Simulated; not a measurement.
# Nb: response to strain

Aim: deform Nb (equal xx and yy strain of +3 %) and compute stress, forces and field gradients with LAPW, PAW and all-electron datasets made for the crystal.

Method: DFT PBE, scalar-relativistic.

## (1) Starting point

It takes space group Fm-3m (No. 225, cubic). Conventional cell: a = 4.230 Å, b = 4.230 Å, c = 4.230 Å, α = 90.00°, β = 90.00°, γ = 90.00°. Nb (site symmetry m-3m) is surrounded by 12 Nb at 2.99 Å.

Structure file:

```
Nb
1.0
     0.00000    2.11500    2.11500
     2.11500    0.00000    2.11500
     2.11500    2.11500    0.00000
Nb
1
Direct
  0.00000 0.00000 0.00000
```

## (2) The deformed structure

Space group Fm-3m before, I4/mmm after.

## (3) LAPW, all electrons

input.yaml reads:

```yaml
crystal:
  lattice:
    - [0.0, 2.17845, 2.115]
    - [2.17845, 0.0, 2.115]
    - [2.17845, 2.17845, 0.0]
  atoms:
    - { symbol: Nb, position: [0.0, 0.0, 0.0] }
kpoints:
  mp_grid: { grid: [13, 13, 13] }
  band_path:
    path:
      - [0.0, 0.0, 0.0]
      - [0.0, 0.5, 0.5]
      - [0.25, 0.75, 0.5]
      - [0.0, 0.5, 0.0]
      - [0.0, 0.0, 0.0]
      - [0.5, 0.5, 0.0]
      - [0.3826125, 0.6173875, 0.0]
      - [-0.3826125, 0.3826125, 0.0]
      - [0.0, 0.0, 0.0]
    npoints: 5
scf:
  occupations: { method: fermi_dirac, width: 0.08 }
hamiltonian:
  xc: pbe
  pseudopotentials: { kind: all_electron, lapw: { basis_error: 0.00025 } }
output:
  forces: true
  stress: true
  eigenvalues: true
```

Launch:

```console
$ dft run input.yaml --threads 1 --pin off --max-ram 3072MiB --backend cpu --events-out ev --progress --plain --runs-dir out
```

The program printed (excerpt; [...] marks lines left out):

```text
LAPW: plane waves up to 7.671 Å⁻¹, error target 2.5e-4 eV per atom; small_component_spin mean_spin; Nb in spheres of 1.518 Å, 29 of its electrons in bands, Dirac shells []
[...]
Pseudopotentials: kind: all_electron
Pseudopotential: Nb, LAPW, valence charge 29, Koelling and Harmon's equation, gaussian nucleus
Functional definition: PBE
[...]
Crystal: 1 atoms, lattice volume = 20.074 Å³
Basis set: ecut = 224.20008675484485 eV, 161 PW (Γ), FFT grids on a1, a2, −a2+a3, exchange–correlation at level 2
Bands: 19, of which v1, the nominal top of the filled ones, is band 15 counted from 1 (14 counted from 0)
Symmetry: 16 space group operations
Space group: I4/mmm (ITA 139), of the structure as read, at distance tolerance 2.7e-5 Å
k-points: 196 of 2197
[...]
SCF iter   1: F=—  HF=-103945.921176 eV  |F-HF|=—  |Δ(HF+E_count)|=         —  Δρ=3.86e-2  dr2=1.99e-1  ethr=6.84e-4  ⟨swp⟩=2.6  Hψ=22950  notcnv=0
[...]
the basis was enlarged: its passes take 801.8 KiB over the memory plan, 1 of 1 planned eigensolver slots
[...]
SCF iter   8: F=-103945.377839 eV  HF=-103945.377839 eV  |F-HF|=4.55e-9  |Δ(HF+E_count)|=   5.28e-8  Δρ=1.03e-5  dr2=2.06e-8  ethr=9.51e-10  ⟨swp⟩=2.2  Hψ=10841  notcnv=0
[...]
NSCF: frozen V_eff on 41 k-points
SCF converged after 8 iterations
Free energy (F): -103945.377839 eV
[...]
E sigma→0 (E₀):  -103945.361103 eV
Entropy (-TS):   -0.033473 eV (-33.473 meV/atom)
Fermi energy:    17.892799 eV
[...]
--- Forces (eV/Å), atoms counted from 1 ---
  atom   1  Nb     0.00000000     0.00000000    -0.00000000
[...]
--- Stress (GPa, compression-positive) ---
       -7.682345       0.000000       0.000000
        0.000000      -7.682345       0.000000
        0.000000       0.000000     -13.954661
  P = ⅓ Tr σ = -9.7731 GPa (-97.731 kbar)
--- Band table (eV; the first three rows and the last of 196) ---
  k-point 0: bands = ["-325.2458", "-325.2420", "-325.2420", "-174.8383", "-174.8310", "-174.8210", "-174.8200", "-174.8200", "-36.9438", "-12.4556", "-12.4556", "-12.4556", "11.8869", "17.9440", "17.9440", "18.2619", "20.1941", "20.6015", "29.5958"]
[...]
```

It took 14 s on 1 thread of Intel Xeon Platinum 8488C (Sapphire Rapids), shared host; peak memory 0.43 GiB.

Read from it: pressure -9.77 GPa; no gap.

## (4) Frozen-core PAW

input.yaml reads:

```yaml
crystal:
  lattice:
    - [0.0, 2.17845, 2.115]
    - [2.17845, 0.0, 2.115]
    - [2.17845, 2.17845, 0.0]
  atoms:
    - { symbol: Nb, position: [0.0, 0.0, 0.0] }
kpoints:
  mp_grid: { grid: [13, 13, 13] }
scf:
  occupations: { method: fermi_dirac, width: 0.08 }
hamiltonian:
  xc: pbe
  pseudopotentials: { kind: paw }
output:
  forces: true
  stress: true
  eigenvalues: true
  efg: { contact_densities: true }
  write_density: true
  write_potential: true
  elf: true
  volumetric_format: npy
```

Launch:

```console
$ dft run input.yaml --threads 1 --pin off --max-ram 3072MiB --backend cpu --events-out ev --progress --plain --runs-dir out
```

The program printed (excerpt; [...] marks lines left out):

```text
Nb: output.efg is read without spin–orbit coupling, which moves field gradients at and beside such atoms by some per cent and up to a factor of two; PAW files take it under magnetization.noncollinear and magnetization.spin_orbit
[...]
Pseudopotentials: kind: paw
Pseudopotential: Nb, paw, valence charge 13, recommended cutoff 420 eV (normal)
[... 1 set-up line as earlier in the session ...]
[...]
Crystal: 1 atoms, lattice volume = 20.074 Å³
Basis set: ecut = 420 eV, 395 PW (Γ), exchange–correlation on 48×48×48 points (8 copies of the dense FFT grid, shifted against one another)
Bands: 11, of which v1, the nominal top of the filled ones, is band 7 counted from 1 (6 counted from 0)
[... 2 set-up lines as earlier in the session ...]
k-points: 196 of 2197
[...]
SCF converged after 6 iterations
Free energy (F): -4551.942839 eV
[...]
E sigma→0 (E₀):  -4551.926091 eV
Entropy (-TS):   -0.033497 eV (-33.497 meV/atom)
Fermi energy:    15.962337 eV
[...]
--- Forces (eV/Å), atoms counted from 1 ---
  atom   1  Nb    -0.00000000     0.00000000     0.00000000
[...]
--- Stress (GPa, compression-positive) ---
       -7.667809       0.000000       0.000000
        0.000000      -7.667809       0.000000
        0.000000       0.000000     -13.946323
  P = ⅓ Tr σ = -9.7606 GPa (-97.606 kbar)
--- PAW observables at the nuclei: V_zz in 10²¹ V/m², potentials from the cell's mean, atoms counted from 1 ---
  atom   1  Nb V_zz =    +1.452170   η = 0.0000   by run symmetry: allowed
            electrostatic potential = -6142.276589 V   contact ρ = 540924.905256 e/Å³
--- Band table (eV; the first three rows and the last of 196) ---
  k-point 0: bands = ["-38.8753", "-14.3877", "-14.3874", "-14.3874", "9.9562", "16.0127", "16.0127", "16.3305", "18.2626", "18.6698", "27.6670"]
[...]
```

Run time: 3.2 s. Hardware: 1 thread of Intel Xeon Platinum 8488C (Sapphire Rapids), shared host; peak memory 0.41 GiB.

Read from it: pressure -9.76 GPa; no gap; Vzz Nb 1.45 (η = 0.00) (10²¹ V/m²).

The fields are shown in the conventional cell of this run's space group, carried over from its grid by interpolation.

Density in a lattice plane of the grid's cell (edges 3.08 and 4.23 Å, at 0.000 of the third edge), which holds Nb.

Ten even steps from ' ' (0.15 e/Å³) to '@' (5.11 e/Å³):
```
@@@@@@##==::              ::==##@@@@
@@%%##++--..              ..--++##%%
++++==::..                  ..::==++
::::....                      ....::
                                    
                                    
                                    
                                    
                                    
                                    
                                    
                                    
                                    
                                    
                                    
::::....                      ....::
++++==::..                  ..::==++
@@%%##++--..              ..--++##%%
@@@@@@##==::              ::==##@@@@
%%@@@@%%==::              ::==%%@@@@
```
Columns run along the first of these edges and rows up along the second, over one cell in 18 and 20 even steps from the bottom left corner. Atoms in the plane (fractional): Nb at (0.00, 0.00).

ELF in the same plane.

Ten even steps from '0' (0.06) to '9' (0.76):
```
358996212321269985
899974223432247999
998753235653235789
554322356765322345
111123467876432111
111234567776543211
223445566666554432
555555544444555555
666554433333445566
666554332223345566
666554433333445566
555555544444555555
223445566666554432
111234567776543211
111123467876432111
554322356765322345
998753235653235789
899974223432247999
358996212321269985
027996312221369972
```
Columns run along the first of these edges and rows up along the second, over one cell in 18 and 20 even steps from the bottom left corner. Atoms in the plane (fractional): Nb at (0.00, 0.00).

Both are smooth fields of the valence electrons: close to the nuclei they are not physical.

Outside the cores ELF peaks at 0.62 between the atoms, 1.8 Å from Nb.

## (5) All-electron PAW on datasets made for the crystal

input.yaml, as its differences from that of step 4:

```diff
@@ -13,3 +13,3 @@
   xc: pbe
-  pseudopotentials: { kind: paw }
+  pseudopotentials: { kind: all_electron, datasets: crystal }
 output:
@@ -19,5 +19 @@
   efg: { contact_densities: true }
-  write_density: true
-  write_potential: true
-  elf: true
-  volumetric_format: npy
```

Launch:

```console
$ dft run input.yaml --threads 1 --pin off --max-ram 3072MiB --backend cpu --events-out ev --progress --plain --runs-dir out
```

The program printed (excerpt; [...] marks lines left out):

```text
[...]
Nb: output.efg is read without spin–orbit coupling, which moves field gradients at and beside such atoms by some per cent and up to a factor of two; PAW files take it under magnetization.noncollinear and magnetization.spin_orbit
[...]
[... 1 set-up line as earlier in the session ...]
Pseudopotential: Nb, paw, valence charge 13, recommended cutoff 240 eV (normal), Koelling and Harmon's equation, gaussian nucleus
[... 1 set-up line as earlier in the session ...]
[...]
Crystal: 1 atoms, lattice volume = 20.074 Å³
Basis set: ecut = 240 eV, 169 PW (Γ), exchange–correlation on 32×32×32 points (8 copies of the dense FFT grid, shifted against one another)
Bands: 11, of which v1, the nominal top of the filled ones, is band 7 counted from 1 (6 counted from 0)
[... 2 set-up lines as earlier in the session ...]
k-points: 196 of 2197
[...]
In the spheres:  the bands' charges fall short by 4.5e-7 e at most (sound up to 1e-3)
Fermi energy:    17.892733 eV
[...]
  The terms above E_closure are by the made datasets' own strengths, without shells solved beside the bands.
--- Forces (eV/Å), atoms counted from 1 ---
  atom   1  Nb     0.00000000    -0.00000000    -0.00000000
[...]
--- Stress (GPa, compression-positive) ---
       -7.681862       0.000000       0.000000
        0.000000      -7.681862       0.000000
        0.000000       0.000000     -13.953478
  P = ⅓ Tr σ = -9.7724 GPa (-97.724 kbar)
--- PAW observables at the nuclei: V_zz in 10²¹ V/m², potentials from the cell's mean, atoms counted from 1 ---
  atom   1  Nb V_zz =    +1.465047   η = 0.0000   by run symmetry: allowed
            electrostatic potential = -6142.371530 V   contact ρ = 540984.979231 e/Å³
--- Band table (eV; the first three rows and the last of 196) ---
  k-point 0: bands = ["-36.9441", "-12.4558", "-12.4558", "-12.4558", "11.8870", "17.9439", "17.9439", "18.2618", "20.1940"]
[...]
```

Wall time 5.6 s (1 thread of Intel Xeon Platinum 8488C (Sapphire Rapids), shared host); peak memory 0.39 GiB.

This run gives: pressure -9.77 GPa; no gap; Vzz Nb 1.47 (η = 0.00) (10²¹ V/m²).

## (6) Stress and forces compared

Stress (GPa, compression positive):

```tsv
method	xx	yy	zz	yz	xz	xy
LAPW	-7.68	-7.68	-13.95	0.00	0.00	0.00
PAW	-7.67	-7.67	-13.95	0.00	0.00	0.00
crystal datasets	-7.68	-7.68	-13.95	0.00	0.00	0.00
```

| method | pressure (GPa) | Vzz Nb (10²¹ V/m²) | SCF cycles, all passes |
| --- | --- | --- | --- |
| LAPW | -9.77 | – | 8 |
| PAW | -9.76 | 1.45 | 6 |
| crystal datasets | -9.77 | 1.47 | 7 |

## (7) What came out

| quantity | value |
| --- | --- |
| pressure | LAPW -9.77, PAW -9.76, crystal datasets -9.77 GPa |
| largest shear or deviatoric stress (LAPW) | 4.18 GPa |

What this shows: The largest part of the stress beyond the pressure is 4.18 GPa in size, in the zz component. No run of the undeformed cell stands beside it, so the pressure holds what the given cell had before the change. PAW: stress within 0.01 GPa of LAPW. Crystal datasets: stress within 0.01 GPa of LAPW.
